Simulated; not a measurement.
# Ti2C: a frozen normal mode, part 2 of 2

Aim: for Ti2C, freeze in mode 15 at growing amplitude.

DFT PBEsol, scalar-relativistic, plane waves, PAW. Earlier steps stand in the parts before.

## (5) At x = 0.150 Å

The input, input.yaml:

```yaml
crystal:
  lattice:
    - [1.5264035952, -2.6438085797, 0.0]
    - [3.0528071904, 0.0, 0.0]
    - [1.5264035952, -0.8812695266, 9.5454858771]
  atoms:
    - { symbol: Ti, position: [0.8720993712, 0.8839096792, 0.368727016] }
    - { symbol: Ti, position: [0.3820826182, 0.3702723102, 0.868727016] }
    - { symbol: Ti, position: [0.6179173818, 0.6297276898, 0.131272984] }
    - { symbol: Ti, position: [0.1279006288, 0.1160903208, 0.631272984] }
    - { symbol: C, position: [0.7098813553, 0.8048030879, 0.75] }
    - { symbol: C, position: [0.2901186447, 0.1951969121, 0.25] }
basis:
  ecutwfc: 420
kpoints:
  mp_grid: { grid: [18, 18, 18] }
hamiltonian:
  xc: pbesol
scf:
  occupations: { method: gaussian, width: 0.15 }
output:
  forces: true
  stress: true
  eigenvalues: true
```

The run is started by

```
$ dft run input.yaml --threads 2 --pin off --max-ram 5120MiB --backend cpu --events-out ev --progress --plain --runs-dir out
```

Output:

```text
Warning: RAYON_NUM_THREADS=2 ignored (pool sized by the plan → 2); use --threads N
Engine: dft, x86_64-unknown-linux-gnu
Pseudopotentials: kind: paw
Pseudopotential: Ti, paw, valence charge 12, recommended cutoff 420 eV (normal), Ti.paw
Pseudopotential: C, paw, valence charge 4, recommended cutoff 420 eV (normal), C.paw
Functional definition: PBEsol
  exchange = pbesol_x
  correlation = pbesol_c
Crystal: 6 atoms, lattice volume = 77.042 Å³
Basis set: ecut = 420 eV, 1483 PW (Γ), exchange–correlation on 48×48×144 points (8 copies of the dense FFT grid, shifted against one another)
Bands: 34, of which v1, the nominal top of the filled ones, is band 28 counted from 1 (27 counted from 0)
Symmetry: 2 space group operations
Space group: P-1 (ITA 2), of the structure as read, at distance tolerance 4.3e-5 Å
k-points: 2920 of 5832
Non-local potential: Ti, projectors of the file, l = 0: 3, l = 1: 2, l = 2: 3, l = 3: 1
Non-local potential: C, projectors of the file, l = 0: 2, l = 1: 2, l = 2: 1
PAW form: soft (Blöchl's): semilocal exchange-correlation on the pseudo side does not see the compensation charge
PAW frozen core: Ti, regenerated for the run's functional, and the local potential with it (the file was generated under x = pbe(κ = 0.804, μ = 0.2195149727645171), c = pbe(β = 0.06672455060314922))
PAW frozen core: C, regenerated for the run's functional, and the local potential with it (the file was generated under x = pbe(κ = 0.804, μ = 0.2195149727645171), c = pbe(β = 0.06672455060314922))
PAW one-centre angular grid: Ti, 590 points (default); XC on 64 Gauss nodes
PAW one-centre angular grid: C, 110 points (default); XC on 64 Gauss nodes
Initial density: superposition of atomic densities (neutral atoms: chi_scale 0, normalization atom), corrected by the library's trained network
Initial wavefunctions: pseudopotential atomic-orbital guess
Functional: x = pbesol(κ = 0.804, μ = 0.12345679012345678), c = pbesol(β = 0.046)
SCF iter   1: F=—  HF=-10392.772803 eV  |F-HF|=—  |Δ(HF+E_count)|=         —  Δρ=9.10e-3  dr2=4.99e-2  ethr=1.77e-3  ⟨swp⟩=4.4  Hψ=385533  notcnv=0
preconditioner: auto → Kerker (q_TF=auto, 2.587 Å⁻¹)  [metal: Δε(μ)=0.000 eV  Ē_g=5.157 eV  σ=0.150 eV  W_gap=0.00  n_scr=24 (ndim 8)  ℏωp=20.7 eV  f_vac=0.000  D(μ)=3.68/eV (n_scr^D=38)]
SCF iter   2: F=—  HF=-10392.759318 eV  |F-HF|=—  |Δ(HF+E_count)|=   1.35e-2  Δρ=4.81e-3  dr2=1.80e-2  ethr=8.92e-5  ⟨swp⟩=1.0  Hψ=122650  notcnv=0
SCF iter   3: F=—  HF=-10392.754411 eV  |F-HF|=—  |Δ(HF+E_count)|=   4.91e-3  Δρ=9.04e-4  dr2=1.57e-3  ethr=3.21e-5  ⟨swp⟩=2.0  Hψ=129031  notcnv=0
SCF iter   4: F=—  HF=-10392.754103 eV  |F-HF|=—  |Δ(HF+E_count)|=   3.08e-4  Δρ=3.86e-4  dr2=1.50e-4  ethr=2.80e-6  ⟨swp⟩=2.0  Hψ=132958  notcnv=0
SCF iter   5: F=—  HF=-10392.754063 eV  |F-HF|=—  |Δ(HF+E_count)|=   3.96e-5  Δρ=8.55e-5  dr2=6.80e-6  ethr=2.68e-7  ⟨swp⟩=2.0  Hψ=134593  notcnv=0
SCF iter   6: F=—  HF=-10392.754062 eV  |F-HF|=—  |Δ(HF+E_count)|=   7.31e-7  Δρ=2.33e-5  dr2=4.89e-7  ethr=1.21e-8  ⟨swp⟩=2.0  Hψ=130369  notcnv=0  defer=48
SCF iter   7: F=-10392.754062 eV  HF=-10392.754062 eV  |F-HF|=2.29e-8  |Δ(HF+E_count)|=   1.15e-7  Δρ=7.84e-6  dr2=4.71e-8  ethr=1.79e-10  ⟨swp⟩=6.2  Hψ=388778  notcnv=0
SCF 1 converged in 7 iterations: F = -10392.754062 eV  dr2 = 4.71e-8
SCF converged after 7 iterations
Free energy (F): -10392.754062 eV
Harris-Foulkes:  -10392.754062 eV  (|F-HF|=2.29e-8)
Internal energy: -10392.710653 eV  (E = F + TS)
E sigma→0 (E₀):  -10392.732358 eV
Entropy (-TS):   -0.043409 eV (-7.235 meV/atom)
Fermi energy:    13.608134 eV
--- Per-component energies (eV) ---
  E_band       = -565.157620
  E_kinetic    = 1274.208602
  E_local      = -3478.836088  (includes V_loc(G=0)·N_el)
  E_nonlocal   = 86.125260
  E_hartree    = 1428.447138
  E_xc         = -487.286367
  E_vxc        = -611.447562  (∫ρ·V_xc dr)
  E_paw        = -4278.387804  (= ΣΔE_a)
  E_vpaw       = -692.105157  (= ΣTr[D̂ρ^β])
  E_aug_tail   = 0.000482  (compensation charges beyond the density's cutoff)
  E_ewald      = -4937.581614
  E_core_change = 0.599738  (= ΣΔE_core)
  E_smearing   = -0.043409  (= −TS)
  E_closure    = 0.000000  (closes the sum)
  Σ components = -10392.754062   (vs F -10392.754062, Δ=0.00e0)
--- Forces (eV/Å), atoms counted from 1 ---
  atom   1  Ti    -0.79840786    -0.99250702     0.28525873
  atom   2  Ti     1.18512855     0.99234074     0.31773964
  atom   3  Ti    -1.18512855    -0.99234074    -0.31773964
  atom   4  Ti     0.79840786     0.99250702    -0.28525873
  atom   5  C     -1.99650568    -1.99783666    -0.02979851
  atom   6  C      1.99650568     1.99783666     0.02979851
  max |Σ_I F_I| component: 0.00e0 eV/Å
--- Stress (GPa, compression-positive) ---
        2.084921       0.212701       1.780768
        0.212701       2.079169       0.008074
        1.780767       0.008074       2.653952
  P = ⅓ Tr σ = 2.2727 GPa (22.727 kbar)
--- Band table (eV; the first three rows and the last of 2920) ---
  k-point 0: bands = ["-42.7976", "-42.7649", "-42.7154", "-42.6822", "-19.5259", "-19.3274", "-19.1050", "-18.9703", "-18.9659", "-18.9423", "-18.9386", "-18.9033", "-18.9009", "-18.8961", "-18.8752", "-18.8740", "2.2024", "2.4892", "7.8454", "8.6243", "10.9818", "11.0074", "11.0866", "11.1167", "11.6701", "12.6913", "13.7130", "14.1114", "14.1287", "14.4204", "14.4702", "14.6069", "15.3121", "15.3728"]
  k-point 1: bands = ["-42.7974", "-42.7653", "-42.7150", "-42.6824", "-19.5249", "-19.3303", "-19.1020", "-18.9702", "-18.9658", "-18.9426", "-18.9389", "-18.9031", "-18.9007", "-18.8969", "-18.8753", "-18.8742", "2.2044", "2.4868", "7.8508", "8.6175", "10.9827", "11.0082", "11.0869", "11.1156", "11.6762", "12.6793", "13.7240", "14.1137", "14.1309", "14.4192", "14.4680", "14.6018", "15.2961", "15.3517"]
  k-point 2: bands = ["-42.7969", "-42.7665", "-42.7138", "-42.6829", "-19.5219", "-19.3384", "-19.0936", "-18.9699", "-18.9655", "-18.9433", "-18.9398", "-18.9031", "-18.9003", "-18.8986", "-18.8758", "-18.8748", "2.2104", "2.4798", "7.8669", "8.5977", "10.9855", "11.0105", "11.0875", "11.1124", "11.6944", "12.6448", "13.7554", "14.1206", "14.1376", "14.4152", "14.4611", "14.5864", "15.2621", "15.3197"]
  k-point 2919: bands = ["-42.7048", "-42.7031", "-42.6760", "-42.6733", "-19.4296", "-19.4260", "-19.3658", "-19.3611", "-19.1099", "-19.1069", "-19.0736", "-19.0720", "-19.0089", "-19.0039", "-18.9383", "-18.9378", "3.7078", "3.7129", "8.6393", "8.6569", "10.5848", "10.6217", "10.8265", "10.8581", "12.3199", "12.3285", "12.6741", "12.6867", "14.0777", "14.1190", "15.7393", "15.8164", "16.3424", "16.3689"]
```

Wall time 2.9 min (2 threads of Intel Xeon at 2.70GHz, shared host); peak memory 4.7 GiB.

## (6) x = -0.100 Å

The input, input.yaml:

```yaml
crystal:
  lattice:
    - [1.5264035952, -2.6438085797, 0.0]
    - [3.0528071904, 0.0, 0.0]
    - [1.5264035952, -0.8812695266, 9.5454858771]
  atoms:
    - { symbol: Ti, position: [0.8804187437, 0.872545205, 0.368727016] }
    - { symbol: Ti, position: [0.3737632457, 0.3816367843, 0.868727016] }
    - { symbol: Ti, position: [0.6262367543, 0.6183632157, 0.131272984] }
    - { symbol: Ti, position: [0.1195812563, 0.127454795, 0.631272984] }
    - { symbol: C, position: [0.7767457632, 0.7134646081, 0.75] }
    - { symbol: C, position: [0.2232542368, 0.2865353919, 0.25] }
basis:
  ecutwfc: 420
kpoints:
  mp_grid: { grid: [18, 18, 18] }
hamiltonian:
  xc: pbesol
scf:
  occupations: { method: gaussian, width: 0.15 }
output:
  forces: true
  stress: true
  eigenvalues: true
```

The run is started by

```
$ dft run input.yaml --threads 2 --pin off --max-ram 5120MiB --backend cpu --events-out ev --progress --plain --runs-dir out
```

Output:

```text
Warning: RAYON_NUM_THREADS=2 ignored (pool sized by the plan → 2); use --threads N
[... 7 set-up lines as earlier in the session ...]
Crystal: 6 atoms, lattice volume = 77.042 Å³
Basis set: ecut = 420 eV, 1483 PW (Γ), exchange–correlation on 48×48×144 points (8 copies of the dense FFT grid, shifted against one another)
Bands: 34, of which v1, the nominal top of the filled ones, is band 28 counted from 1 (27 counted from 0)
[... 2 set-up lines as earlier in the session ...]
k-points: 2920 of 5832
[... 10 set-up lines as earlier in the session ...]
SCF iter   1: F=—  HF=-10393.037070 eV  |F-HF|=—  |Δ(HF+E_count)|=         —  Δρ=8.96e-3  dr2=4.95e-2  ethr=1.77e-3  ⟨swp⟩=4.4  Hψ=385246  notcnv=0
preconditioner: auto → Kerker (q_TF=auto, 2.587 Å⁻¹)  [metal: Δε(μ)=0.000 eV  Ē_g=5.158 eV  σ=0.150 eV  W_gap=0.00  n_scr=24 (ndim 8)  ℏωp=20.7 eV  f_vac=0.000  D(μ)=3.54/eV (n_scr^D=38)]
SCF iter   2: F=—  HF=-10393.023763 eV  |F-HF|=—  |Δ(HF+E_count)|=   1.33e-2  Δρ=4.74e-3  dr2=1.79e-2  ethr=8.83e-5  ⟨swp⟩=1.0  Hψ=122647  notcnv=0
SCF iter   3: F=—  HF=-10393.018910 eV  |F-HF|=—  |Δ(HF+E_count)|=   4.85e-3  Δρ=9.56e-4  dr2=1.73e-3  ethr=3.19e-5  ⟨swp⟩=2.0  Hψ=128731  notcnv=0
SCF iter   4: F=—  HF=-10393.018579 eV  |F-HF|=—  |Δ(HF+E_count)|=   3.31e-4  Δρ=3.84e-4  dr2=1.71e-4  ethr=3.10e-6  ⟨swp⟩=2.0  Hψ=133028  notcnv=0
SCF iter   5: F=—  HF=-10393.018534 eV  |F-HF|=—  |Δ(HF+E_count)|=   4.55e-5  Δρ=8.55e-5  dr2=6.38e-6  ethr=3.06e-7  ⟨swp⟩=2.0  Hψ=129574  notcnv=0
SCF iter   6: F=—  HF=-10393.018532 eV  |F-HF|=—  |Δ(HF+E_count)|=   1.30e-6  Δρ=2.28e-5  dr2=4.81e-7  ethr=1.14e-8  ⟨swp⟩=2.1  Hψ=139398  notcnv=0  defer=72
SCF iter   7: F=-10393.018532 eV  HF=-10393.018532 eV  |F-HF|=2.71e-8  |Δ(HF+E_count)|=   1.10e-7  Δρ=7.93e-6  dr2=5.19e-8  ethr=1.79e-10  ⟨swp⟩=6.2  Hψ=389715  notcnv=0
SCF 1 converged in 7 iterations: F = -10393.018532 eV  dr2 = 5.19e-8
SCF converged after 7 iterations
Free energy (F): -10393.018532 eV
Harris-Foulkes:  -10393.018532 eV  (|F-HF|=2.71e-8)
Internal energy: -10392.976707 eV  (E = F + TS)
E sigma→0 (E₀):  -10392.997619 eV
Entropy (-TS):   -0.041826 eV (-6.971 meV/atom)
Fermi energy:    13.597198 eV
--- Per-component energies (eV) ---
  E_band       = -565.350792
  E_kinetic    = 1273.254442
  E_local      = -3472.421678  (includes V_loc(G=0)·N_el)
  E_nonlocal   = 85.704737
  E_hartree    = 1425.544533
  E_xc         = -487.151147
  E_vxc        = -611.273334  (∫ρ·V_xc dr)
  E_paw        = -4278.126262  (= ΣΔE_a)
  E_vpaw       = -691.707186  (= ΣTr[D̂ρ^β])
  E_aug_tail   = 0.000503  (compensation charges beyond the density's cutoff)
  E_ewald      = -4940.381573
  E_core_change = 0.599738  (= ΣΔE_core)
  E_smearing   = -0.041826  (= −TS)
  E_closure    = 0.000000  (closes the sum)
  Σ components = -10393.018532   (vs F -10393.018532, Δ=0.00e0)
--- Forces (eV/Å), atoms counted from 1 ---
  atom   1  Ti     0.74512431     0.66077275     0.13777356
  atom   2  Ti    -0.57629153    -0.66081866     0.12853036
  atom   3  Ti     0.57629153     0.66081866    -0.12853036
  atom   4  Ti    -0.74512431    -0.66077275    -0.13777356
  atom   5  C      1.33129825     1.33148014     0.00843758
  atom   6  C     -1.33129825    -1.33148014    -0.00843758
  max |Σ_I F_I| component: 0.00e0 eV/Å
--- Stress (GPa, compression-positive) ---
        0.943167       0.100155       0.774992
        0.100155       0.942301       0.001521
        0.774992       0.001521       1.186999
  P = ⅓ Tr σ = 1.0242 GPa (10.242 kbar)
--- Band table (eV; the first three rows and the last of 2920) ---
  k-point 0: bands = ["-42.8080", "-42.7753", "-42.7266", "-42.6933", "-19.5338", "-19.3352", "-19.1163", "-18.9718", "-18.9704", "-18.9445", "-18.9433", "-18.9112", "-18.9108", "-18.9062", "-18.8840", "-18.8839", "2.1961", "2.4817", "7.8487", "8.6348", "10.9967", "11.0082", "11.1282", "11.1456", "11.6289", "12.7057", "13.7045", "14.1012", "14.1097", "14.4504", "14.4729", "14.6083", "15.3747", "15.4031"]
  k-point 1: bands = ["-42.8078", "-42.7757", "-42.7261", "-42.6935", "-19.5328", "-19.3381", "-19.1133", "-18.9717", "-18.9703", "-18.9448", "-18.9436", "-18.9109", "-18.9105", "-18.9072", "-18.8842", "-18.8840", "2.1982", "2.4794", "7.8541", "8.6279", "10.9978", "11.0092", "11.1278", "11.1444", "11.6357", "12.6930", "13.7160", "14.1038", "14.1122", "14.4486", "14.4708", "14.6030", "15.3616", "15.3893"]
  k-point 2: bands = ["-42.8073", "-42.7769", "-42.7249", "-42.6941", "-19.5298", "-19.3463", "-19.1048", "-18.9714", "-18.9700", "-18.9457", "-18.9446", "-18.9113", "-18.9097", "-18.9088", "-18.8846", "-18.8845", "2.2041", "2.4724", "7.8704", "8.6078", "11.0009", "11.0121", "11.1263", "11.1408", "11.6560", "12.6568", "13.7487", "14.1115", "14.1198", "14.4432", "14.4642", "14.5873", "15.3320", "15.3601"]
  k-point 2919: bands = ["-42.7147", "-42.7145", "-42.6861", "-42.6852", "-19.4269", "-19.4251", "-19.3761", "-19.3740", "-19.1127", "-19.1111", "-19.0811", "-19.0807", "-19.0205", "-19.0177", "-18.9452", "-18.9445", "3.6982", "3.7016", "8.6434", "8.6557", "10.5941", "10.6100", "10.9302", "10.9428", "12.1977", "12.2025", "12.6667", "12.6747", "14.0888", "14.1184", "15.7893", "15.8393", "16.4195", "16.4377"]
```

Run time: 2.8 min. Hardware: 2 threads of Intel Xeon at 2.70GHz, shared host; peak memory 4.7 GiB.

## (7) Results of the scan

The scan, with free energies counted from the undisturbed cell:

```tsv
x (Å)	ΔE (meV/cell)	force along the mode (eV/Å)	pressure (GPa)
-0.200	845.9	8.451	4.0
-0.100	211.4	4.231	1.0
0.000	0.0	0.000	0.0
0.150	475.9	-6.347	2.3
```

## (8) Results

This closing draws on all 2 parts.

| quantity | value |
| --- | --- |
| harmonic wavenumber of the mode | 653 cm⁻¹ |
| the same from the force at an amplitude of 0.100 Å | 653 cm⁻¹ |

What this shows: The force at the smallest amplitude gives 653 cm⁻¹ against 653 cm⁻¹ from the phonon run, so the curve is close to a parabola there. The undisturbed cell stays the lowest of the sampled points.
